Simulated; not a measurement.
**GaH₄+ (triplet): wave-function methods side by side, aug-cc-pVDZ**

How much of the correlation energy of GaH₄+ (triplet) does each wave-function method recover here?

The runs use an electronic-structure code, Gaussian basis; aug-cc-pVDZ, core rule «outside noble gas», up to 14 orbitals frozen.

Plan: UHF; CCSD(T) on ROHF; CCSD(T) on UHF; BCCD(T) on ROHF; CISD as a restricted active space (open shells left free, so some higher excitations enter); CCSDT(Q) on ROHF; CCSDT(Q) on UHF; Full CI.

11 further runs of the same task are left out: 8 for a known fault of the program, 3 set aside as unsound or not needed. Runs told in other sessions of the task aren't counted.

## (1) The geometry

The geometry is a PBE0/def2-TZVP stationary point (not a proven minimum) of the parent state, kept for this charge and spin. No spin-orbit coupling is included. The filled d shell of Ga may be among the frozen orbitals whatever the setting's name suggests.

5 atoms, charge 1, spin multiplicity 3.

Atoms are counted from 1 here; the program's logs count them from 0.

Bond lengths: Ga1–H2 1.527 Å, Ga1–H4 1.527 Å, H3–H5 0.765 Å. Angles: H2–Ga1–H4 169.3°.

In the tables R marks a restricted open-shell determinant and U an unrestricted one; energies count from the table's Hartree-Fock row.

## (2) UHF

in.yaml

```yaml
crystal:
  periodic: [false, false, false]
  atoms:
    - {symbol: Ga, position_ang: [0.000000, 0.000000, -0.055194]}
    - {symbol: H, position_ang: [0.000000, 1.520673, -0.197915]}
    - {symbol: H, position_ang: [0.000000, 0.382522, 2.106890]}
    - {symbol: H, position_ang: [0.000000, -1.520673, -0.197915]}
    - {symbol: H, position_ang: [0.000000, -0.382522, 2.106890]}
basis:
  gaussian: {orbitals: aug-cc-pVDZ}
total_charge: 1
magnetization: {spin_polarized: true, initial_magnetization: 2}
hamiltonian: {xc: hf}
output: {orbitals: {seedname: orbitals}}
```

Command:

```console
$ dft run in.yaml --threads 1 --pin off --events-out ev --progress --plain --max-ram 3328MiB --backend cpu
```

Log:

```text
Functional definition: HF
  name "HF"
  cite "Fock, Z. Phys. 61, 126 (1930) doi:10.1007/BF01340294"
  parent pbe
  exchange = exact_x
  correlation = 0
742 factors; integrals over basis functions are off by at most 1.0e-3 eV
mean field evaluation 1: about -52380.8027 eV, gradient 7.9e0 eV
mean field evaluation 2: about -52380.8030 eV, gradient 7.9e0 eV
mean field evaluation 4: about -52381.7270 eV, gradient 8.6e-1 eV
mean field evaluation 8: about -52381.7474 eV, gradient 3.3e-4 eV
mean field evaluation 16: about -52381.7512 eV, gradient 4.3e-1 eV
mean field evaluation 32: about -52381.7557 eV, gradient 2.5e-2 eV
mean field evaluation 64: about -52381.7548 eV, gradient 2.4e-2 eV
mean field evaluation 96: about -52377.8232 eV, gradient 1.5e1 eV
mean field evaluation 128: about -52380.4888 eV, gradient 2.5e-1 eV
mean field evaluation 160: about -52381.7473 eV, gradient 2.7e-2 eV
mean field -52381.76498847 eV, -1924.9943576906 hartree, gradient 9.4e-6 eV, S^2 2.012506; 8 other end points of the search recorded, 0 dependent functions left out
reference -52381.76498847 eV, -1924.9943576906 hartree; 18, 16 occupied and 54, 56 virtual orbitals, 742 factors
Total energy: -52381.76498847 eV, -1924.9943576906 hartree
```

It took 7 s on 1 thread of AMD EPYC 7R13, shared host.

From the report: ⟨S²⟩ of the determinant 2.013 (pure triplet: 2.00).

## (3) CCSD(T) on ROHF

Changes to in.yaml since step 2:

```diff
@@ -11,4 +11,4 @@
 total_charge: 1
-magnetization: {spin_polarized: true, initial_magnetization: 2}
-hamiltonian: {xc: hf}
-output: {orbitals: {seedname: orbitals}}
+magnetization: {spin_polarized: false, initial_magnetization: 2}
+correlation: {method: ccsd_t, electrons: outside_noble_gas}
+output: {forces: true}
```

Same command.

Log, cut to the lines that bear on the results:

```text
Functional definition: HF
  name "HF"
  cite "Fock, Z. Phys. 61, 126 (1930) doi:10.1007/BF01340294"
  parent pbe
[...]
742 factors; integrals over basis functions are off by at most 1.0e-3 eV
[...]
mean field -52381.70852066 eV, -1924.9922825371 hartree, gradient 3.2e-6 eV, S^2 2.000000; 11 other end points of the search recorded, 0 dependent functions left out
[...]
determinant -52381.70852066 eV, -1924.9922825371 hartree, with singles and doubles -52384.50286584 eV, -1925.0949728281 hartree
determinant -52381.46541963 eV, -1924.9833487388 hartree, with singles and doubles -52384.62465941 eV, -1925.0994486596 hartree
determinant -52380.97356511 eV, -1924.9652734188 hartree, with singles and doubles -52383.75153314 eV, -1925.0673618607 hartree
determinant -52381.70852066 eV, -1924.9922825371 hartree, with singles and doubles -52384.52996991 eV, -1925.0959688846 hartree
[...]
reference -52381.46541963 eV, -1924.9833487388 hartree; 4, 2 occupied and 54, 56 virtual orbitals, 742 factors
second order -2.25880554 eV of doubles, -0.11944896 eV of singles
cycle   1  -2.71843397 eV  change   -6.1e-1 eV  update   7.2e-2
[...]
cycle  14  -3.10936395 eV  change   -2.9e-7 eV  update   1.7e-7
perturbative correction -0.06702483 eV, -0.0024631169 hartree
WARN: these amplitudes may be one of several solutions (largest doubles amplitude 0.15, level shift 3.05 eV)
[...]
Total energy: -52384.64180840 eV, -1925.1000788733 hartree
Atom 0 at     0.000000     0.000000    -0.055194 Å, force     0.000000    -0.000000     0.908627 eV/Å
Atom 1 at     0.000000     1.520673    -0.197915 Å, force    -0.000000     1.966895    -0.442420 eV/Å
Atom 2 at     0.000000     0.382522     2.106890 Å, force    -0.000000     0.337137    -0.011894 eV/Å
Atom 3 at     0.000000    -1.520673    -0.197915 Å, force    -0.000000    -1.966895    -0.442420 eV/Å
Atom 4 at     0.000000    -0.382522     2.106890 Å, force     0.000000    -0.337137    -0.011894 eV/Å
Dipole moment:    -0.000000     0.000000     0.148538 e Å
```

Run time: 31 s. Hardware: 1 thread of AMD EPYC 7R13, shared host; peak memory 0.42 GiB.

From the report: correlation -3.1764 eV; T1 0.022; largest double amplitude 0.15. The report flags that the cluster equations may have other roots.

## (4) CCSD(T) on UHF

Changes to in.yaml since step 3:

```diff
@@ -11,3 +11,3 @@
 total_charge: 1
-magnetization: {spin_polarized: false, initial_magnetization: 2}
+magnetization: {spin_polarized: true, initial_magnetization: 2}
 correlation: {method: ccsd_t, electrons: outside_noble_gas}
```

The command is unchanged.

Log, cut to the lines that bear on the results:

```text
Functional definition: HF
  name "HF"
  cite "Fock, Z. Phys. 61, 126 (1930) doi:10.1007/BF01340294"
  parent pbe
[...]
742 factors; integrals over basis functions are off by at most 1.0e-3 eV
[...]
mean field -52381.76498847 eV, -1924.9943576906 hartree, gradient 2.7e-6 eV, S^2 2.012506; 21 other end points of the search recorded, 0 dependent functions left out
determinant -52381.76498847 eV, -1924.9943576906 hartree, with singles and doubles -52384.56512456 eV, -1925.0972607940 hartree
determinant -52381.75577710 eV, -1924.9940191790 hartree, with singles and doubles -52384.61186986 eV, -1925.0989786521 hartree
determinant -52381.75440563 eV, -1924.9939687786 hartree, with singles and doubles -52384.60871502 eV, -1925.0988627138 hartree
determinant -52381.74735073 eV, -1924.9937095156 hartree, with singles and doubles -52384.64339151 eV, -1925.1001370516 hartree
[...]
reference -52381.74735073 eV, -1924.9937095156 hartree; 4, 2 occupied and 54, 56 virtual orbitals, 742 factors
second order -2.04812149 eV of doubles, -0.00000000 eV of singles
cycle   1  -2.52046381 eV  change   -4.9e-1 eV  update   7.0e-2
[...]
cycle  13  -2.84947567 eV  change    8.8e-7 eV  update   2.9e-7
perturbative correction -0.06005403 eV, -0.0022069448 hartree
WARN: these amplitudes may be one of several solutions (largest doubles amplitude 0.15, level shift 0.26 eV)
[...]
Total energy: -52384.65688042 eV, -1925.1006327597 hartree
Atom 0 at     0.000000     0.000000    -0.055194 Å, force    -0.000000     0.000000     0.903805 eV/Å
Atom 1 at     0.000000     1.520673    -0.197915 Å, force     0.000000     1.952081    -0.440383 eV/Å
Atom 2 at     0.000000     0.382522     2.106890 Å, force     0.000000     0.336797    -0.011519 eV/Å
Atom 3 at     0.000000    -1.520673    -0.197915 Å, force    -0.000000    -1.952081    -0.440383 eV/Å
Atom 4 at     0.000000    -0.382522     2.106890 Å, force    -0.000000    -0.336797    -0.011519 eV/Å
Dipole moment:     0.000000    -0.000000     0.148706 e Å
```

Run time: 45 s. Hardware: 1 thread of AMD EPYC 7R13, shared host; peak memory 0.36 GiB.

From the report: ⟨S²⟩ of the determinant 2.056 (pure triplet: 2.00); correlation -2.9095 eV; T1 0.026; largest double amplitude 0.15. The report flags that the cluster equations may have other roots.

## (5) BCCD(T) on ROHF

Changes to in.yaml since step 4:

```diff
@@ -11,4 +11,3 @@
 total_charge: 1
-magnetization: {spin_polarized: true, initial_magnetization: 2}
-correlation: {method: ccsd_t, electrons: outside_noble_gas}
-output: {forces: true}
+magnetization: {spin_polarized: false, initial_magnetization: 2}
+correlation: {method: bccd_t, electrons: outside_noble_gas}
```

Same command.

Log, cut to the lines that bear on the results:

```text
Functional definition: HF
  name "HF"
  cite "Fock, Z. Phys. 61, 126 (1930) doi:10.1007/BF01340294"
  parent pbe
[...]
742 factors; integrals over basis functions are off by at most 1.0e-3 eV
[...]
mean field -52381.70852066 eV, -1924.9922825371 hartree, gradient 3.2e-6 eV, S^2 2.000000; 11 other end points of the search recorded, 0 dependent functions left out
[...]
determinant -52381.70852066 eV, -1924.9922825371 hartree, with singles and doubles -52384.50286584 eV, -1925.0949728281 hartree
determinant -52381.46541963 eV, -1924.9833487388 hartree, with singles and doubles -52384.62465941 eV, -1925.0994486596 hartree
determinant -52380.97356511 eV, -1924.9652734188 hartree, with singles and doubles -52383.75153314 eV, -1925.0673618607 hartree
determinant -52381.70852066 eV, -1924.9922825371 hartree, with singles and doubles -52384.52996991 eV, -1925.0959688846 hartree
determinant -52381.46541963 eV, -1924.9833487388 hartree, with singles and doubles -52384.57401221 eV, -1925.0975874091 hartree
determinant -52381.70852066 eV, -1924.9922825371 hartree, with singles and doubles -52384.54454648 eV, -1925.0965045636 hartree
determinant -52381.46541963 eV, -1924.9833487388 hartree, with singles and doubles -52384.57478632 eV, -1925.0976158571 hartree
14 core orbitals not correlated: weight in the atoms' cores, before any rotation towards them, 0.994 or more for the frozen orbitals, at most 0.003 for the correlated occupied ones
reference -52381.46541963 eV, -1924.9833487388 hartree; 4, 2 occupied and 54, 56 virtual orbitals, 742 factors
second order -2.25880554 eV of doubles, -0.11944896 eV of singles
cycle   1  -3.11485513 eV  change   -5.5e-3 eV  update   2.9e-3
[...]
cycle  10  -3.11189671 eV  change   -4.6e-7 eV  update   5.3e-7
perturbative correction -0.06459620 eV, -0.0023738666 hartree
WARN: these amplitudes may be one of several solutions (largest doubles amplitude 0.15, level shift 3.05 eV)
Total energy: -52384.64191254 eV, -1925.1000827001 hartree
```

It took 27 s on 1 thread of AMD EPYC 7R13, shared host; peak memory 0.34 GiB.

From the report: correlation -3.1765 eV; largest double amplitude 0.15. The report flags that the cluster equations may have other roots.

## (6) CISD as a restricted active space (open shells left free, so some higher excitations enter)

Changes to in.yaml since step 5:

```diff
@@ -12,2 +12,2 @@
 magnetization: {spin_polarized: false, initial_magnetization: 2}
-correlation: {method: bccd_t, electrons: outside_noble_gas}
+correlation: {active_space: {ras: {orbitals: [2, 2, 54], electrons: 6, max_holes: 2, max_particles: 2}, fixed_orbitals: true}}
```

The command is unchanged.

Log:

```text
Functional definition: HF
  name "HF"
  cite "Fock, Z. Phys. 61, 126 (1930) doi:10.1007/BF01340294"
  parent pbe
  exchange = exact_x
  correlation = 0
742 factors; integrals over basis functions are off by at most 1.0e-3 eV
mean field evaluation 1: about -52380.7428 eV, gradient 9.1e0 eV
mean field evaluation 2: about -52380.7431 eV, gradient 9.1e0 eV
mean field evaluation 4: about -52381.4640 eV, gradient 3.6e-1 eV
mean field evaluation 8: about -52381.4654 eV, gradient 3.4e-5 eV
mean field evaluation 16: about -52381.4654 eV, gradient 1.3e-5 eV
mean field evaluation 32: about -52381.4650 eV, gradient 7.5e-3 eV
mean field evaluation 64: about -52380.7984 eV, gradient 1.9e0 eV
mean field -52381.70852066 eV, -1924.9922825371 hartree, gradient 3.2e-6 eV, S^2 2.000000; 10 other end points of the search recorded, 0 dependent functions left out
reference -52381.70852066 eV, -1924.9922825371 hartree; 18, 16 occupied and 54, 56 virtual orbitals, 742 factors
state -52384.38961117 eV, -1925.0908107958 hartree
Total energy: -52384.38961117 eV, -1925.0908107958 hartree
```

It took 6 s on 1 thread of AMD EPYC 7R13, shared host.

From the report: 59,366 determinants.

(Continued in part 2 of 2.)
